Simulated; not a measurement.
# SnH₂+ (quartet): inputs that go wrong

3 inputs are run for SnH₂+ (quartet) as typed; the log has to tell whether the result can be used and what must change.

Program: an electronic-structure code, Gaussian basis. Level of theory: the settings change from run to run. These are calculated values, not measurements.

23 further runs of the same task are left out: 7 that didn't finish, 16 set aside as unsound or not needed. Runs told in other sessions of the task aren't counted.

**1. The geometry**

The geometry is a PBE0/def2-TZVP stationary point (not a proven minimum) of the parent state, kept for this charge and spin. No spin-orbit coupling is included. Elements past krypton take def2 core potentials.

3 atoms, charge 1, spin multiplicity 4.

Atoms are counted from 1 here; the program's logs count them from 0.

Bond lengths: Sn1–H2 1.715 Å, Sn1–H3 1.715 Å. Angles: H2–Sn1–H3 119.7°.

**2. Try 1**

File in.yaml:

```yaml
crystal:
  periodic: [false, false, false]
  atoms:
    - {symbol: Sn, position_ang: [0.000000, -0.014391, 0.000000]}
    - {symbol: H, position_ang: [0.000000, 0.847453, -1.482753]}
    - {symbol: H, position_ang: [0.000000, 0.847453, 1.482753]}
basis:
  gaussian: {orbitals: def2-TZVPP}
total_charge: 1
magnetization: {spin_polarized: false, initial_magnetization: 3}
correlation: {active_space: {ras: {orbitals: [1, 3, 65], electrons: 5, max_holes: 2, max_particles: 2}, fixed_orbitals: true}}
accuracy: high
output: {forces: true}
```

On the command line:

```bash
dft run in.yaml --threads 1 --pin off --events-out ev --progress --plain --max-ram 2393MiB
```

What it wrote:

```text
Functional definition: HF
  name "HF"
  cite "Fock, Z. Phys. 61, 126 (1930) doi:10.1007/BF01340294"
  parent pbe
  exchange = exact_x
  correlation = 0
1372 factors; integrals over basis functions are off by at most 2.9e-9 eV
mean field evaluation 1: about -5824.0096 eV, gradient 7.5e0 eV
mean field evaluation 2: about -5824.0233 eV, gradient 7.5e0 eV
mean field evaluation 4: about -5824.5684 eV, gradient 7.7e-1 eV
mean field evaluation 8: about -5824.5764 eV, gradient 6.4e-3 eV
mean field evaluation 16: about -5824.5763 eV, gradient 3.0e-2 eV
mean field evaluation 32: about -5824.5476 eV, gradient 9.1e-1 eV
mean field evaluation 64: about -5824.5743 eV, gradient 9.4e-2 eV
mean field -5824.57669833 eV, -214.0492456236 hartree, gradient 2.8e-8 eV, S^2 3.750000; 4 other end points of the search recorded, 0 dependent functions left out
reference -5824.57669833 eV, -214.0492456236 hartree; 13, 10 occupied and 65, 68 virtual orbitals, 1372 factors
Error: with vectors over 34552 determinants and the model space of their search the run needs 2.45 GiB of the host's memory, and 2.33 GiB are given
refused for memory
```

Run time: 5.5 s. Hardware: 1 thread of Arm Neoverse V1, shared host.

Diagnosis: The program refused it for memory. The method needs more than --max-ram allows. Cure: a smaller space or basis, or more memory.

**3. Try 2**

File in.yaml:

```yaml
crystal:
  periodic: [false, false, false]
  atoms:
    - {symbol: Sn, position_ang: [0.000000, -0.027195, 0.000000]}
    - {symbol: H, position_ang: [0.000000, 1.601432, -2.801958]}
    - {symbol: H, position_ang: [0.000000, 1.601432, 2.801958]}
basis:
  gaussian: {orbitals: def2-SVPD}
total_charge: 1
magnetization: {spin_polarized: false, initial_magnetization: 3}
hamiltonian: {xc: hf}
output: {forces: true, orbitals: {seedname: orbitals}}
```

Launched as before.

What it wrote:

```text
Functional definition: HF
  name "HF"
  cite "Fock, Z. Phys. 61, 126 (1930) doi:10.1007/BF01340294"
  parent pbe
  exchange = exact_x
  correlation = 0
584 factors; integrals over basis functions are off by at most 1.6e-4 eV
mean field evaluation 1: about -5824.0770 eV, gradient 7.7e0 eV
mean field evaluation 2: about -5824.0801 eV, gradient 7.7e0 eV
mean field evaluation 4: about -5825.5211 eV, gradient 8.9e-1 eV
mean field evaluation 8: about -5825.5291 eV, gradient 1.8e-1 eV
mean field evaluation 16: about -5824.9769 eV, gradient 4.0e0 eV
mean field evaluation 32: about -5825.4163 eV, gradient 8.5e-1 eV
mean field evaluation 64: about -5825.4200 eV, gradient 6.3e-2 eV
mean field evaluation 96: about -5825.4757 eV, gradient 6.0e-1 eV
mean field -5825.53004840 eV, -214.0842805928 hartree, gradient 5.8e-6 eV, S^2 3.750000; 3 other end points of the search recorded, 0 dependent functions left out
the calculation of the forces begins
reference -5825.53004840 eV, -214.0842805928 hartree; 13, 10 occupied and 35, 38 virtual orbitals, 584 factors
Total energy: -5825.53004840 eV, -214.0842805928 hartree
Atom 0 at     0.000000    -0.027195     0.000000 Å, force     0.000000     0.052273    -0.000000 eV/Å
Atom 1 at     0.000000     1.601432    -2.801958 Å, force    -0.000000    -0.026136     0.046835 eV/Å
Atom 2 at     0.000000     1.601432     2.801958 Å, force    -0.000000    -0.026136    -0.046835 eV/Å
Dipole moment:     0.000000     0.045778     0.000000 e Å
```

It took 1.2 s on 1 thread of Arm Neoverse V1, shared host.

What is wrong: The run converged, which proves nothing about the input. The coordinates are scaled by the bohr-ångström factor. The shortest distance is 3.24 Å, against 1.72 Å in the geometry of step 1. Its energy belongs to another geometry. To mend it, restore the coordinates in ångström.

**4. Try 3**

File in.yaml:

```yaml
crystal:
  periodic: [false, false, false]
  atoms:
    - {symbol: Sn, position_ang: [0.000000, -0.027195, 0.000000]}
    - {symbol: H, position_ang: [0.000000, 1.601432, -2.801958]}
    - {symbol: H, position_ang: [0.000000, 1.601432, 2.801958]}
basis:
  gaussian: {orbitals: def2-SVPD}
total_charge: 1
magnetization: {spin_polarized: true, initial_magnetization: 3}
hamiltonian: {xc: {name: PBE0}}
correlation: {method: ccsd_t, electrons: valence}
scf: {lower_state_search: light}
```

Same command.

What it wrote:

```text
Functional definition: PBE0
  name "PBE0"
  cite "Adamo & Barone, J. Chem. Phys. 110, 6158 (1999) doi:10.1063/1.478522"
  cite "Perdew, Burke & Ernzerhof, Phys. Rev. Lett. 77, 3865 (1996) doi:10.1103/PhysRevLett.77.3865"
  parent pbe
  parameter a = 0.25
  parameter kappa = 0.804
  parameter beta = 0.06672455060314922
  exchange = (1 - a)*pbe_x(kappa = kappa, mu = beta*pi^2/3) + a*exact_x
  correlation = pbe_c(beta = beta)
584 factors; integrals over basis functions are off by at most 1.6e-4 eV
mean field evaluation 1: about -5850.1215 eV, gradient 4.2e0 eV
mean field evaluation 2: about -5850.1221 eV, gradient 4.2e0 eV
mean field evaluation 4: about -5850.3667 eV, gradient 2.8e-1 eV
mean field evaluation 8: about -5850.3679 eV, gradient 6.8e-3 eV
mean field evaluation 16: about -5850.3679 eV, gradient 6.5e-7 eV
mean field evaluation 32: about -5850.1562 eV, gradient 1.8e0 eV
mean field -5850.36790692 eV, -214.9970550576 hartree, gradient 5.8e-7 eV, S^2 3.752757; 4 other end points of the search recorded, 0 dependent functions left out
4 core orbitals not correlated: weight in the atoms' cores, before any rotation towards them, 1.000 or more for the frozen orbitals, at most 0.000 for the correlated occupied ones
reference -5825.35227309 eV, -214.0777474706 hartree; 9, 6 occupied and 35, 38 virtual orbitals, 584 factors
second order -1.45931946 eV of doubles, -0.18726249 eV of singles
cycle   1  -1.88347219 eV  change   -2.4e-1 eV  update   5.5e-2
cycle   2  -2.01375914 eV  change   -1.3e-1 eV  update   2.1e-2
cycle   3  -2.02244787 eV  change   -8.7e-3 eV  update   5.1e-3
cycle   4  -2.02369594 eV  change   -1.2e-3 eV  update   1.5e-3
cycle   5  -2.02375817 eV  change   -6.2e-5 eV  update   5.3e-4
cycle   6  -2.02357382 eV  change    1.8e-4 eV  update   3.0e-4
cycle   7  -2.02374619 eV  change   -1.7e-4 eV  update   1.5e-4
cycle   8  -2.02372191 eV  change    2.4e-5 eV  update   5.6e-5
cycle   9  -2.02369964 eV  change    2.2e-5 eV  update   1.4e-5
cycle  10  -2.02371081 eV  change   -1.1e-5 eV  update   4.0e-6
perturbative correction -0.04325073 eV, -0.0015894352 hartree
Total energy: -5827.41923464 eV, -214.1537069065 hartree
```

Wall time 4.6 s (1 thread of Arm Neoverse V1, shared host).

Diagnosis: The run converged, which proves nothing about the input. The coordinates are scaled by the bohr-ångström factor. The shortest distance is 3.24 Å, against 1.72 Å in the geometry of step 1. Its energy belongs to another geometry. Cure: restore the coordinates in ångström.

**5. How the runs ended**

```tsv
try	level	ended	cause	time
1	CISD/def2-TZVPP	out of memory	the method needs more than --max-ram allows	5.5 s
2	HF (ROHF)/def2-SVPD	converged	the coordinates are scaled by the bohr-ångström factor	1.2 s
3	CCSD(T)/def2-SVPD	converged	the coordinates are scaled by the bohr-ångström factor	4.6 s
```

1 out of memory, 2 converged. The input that converges on a wrong geometry or spin is the dangerous one: no error points at it, so geometry and ⟨S²⟩ have to be checked.
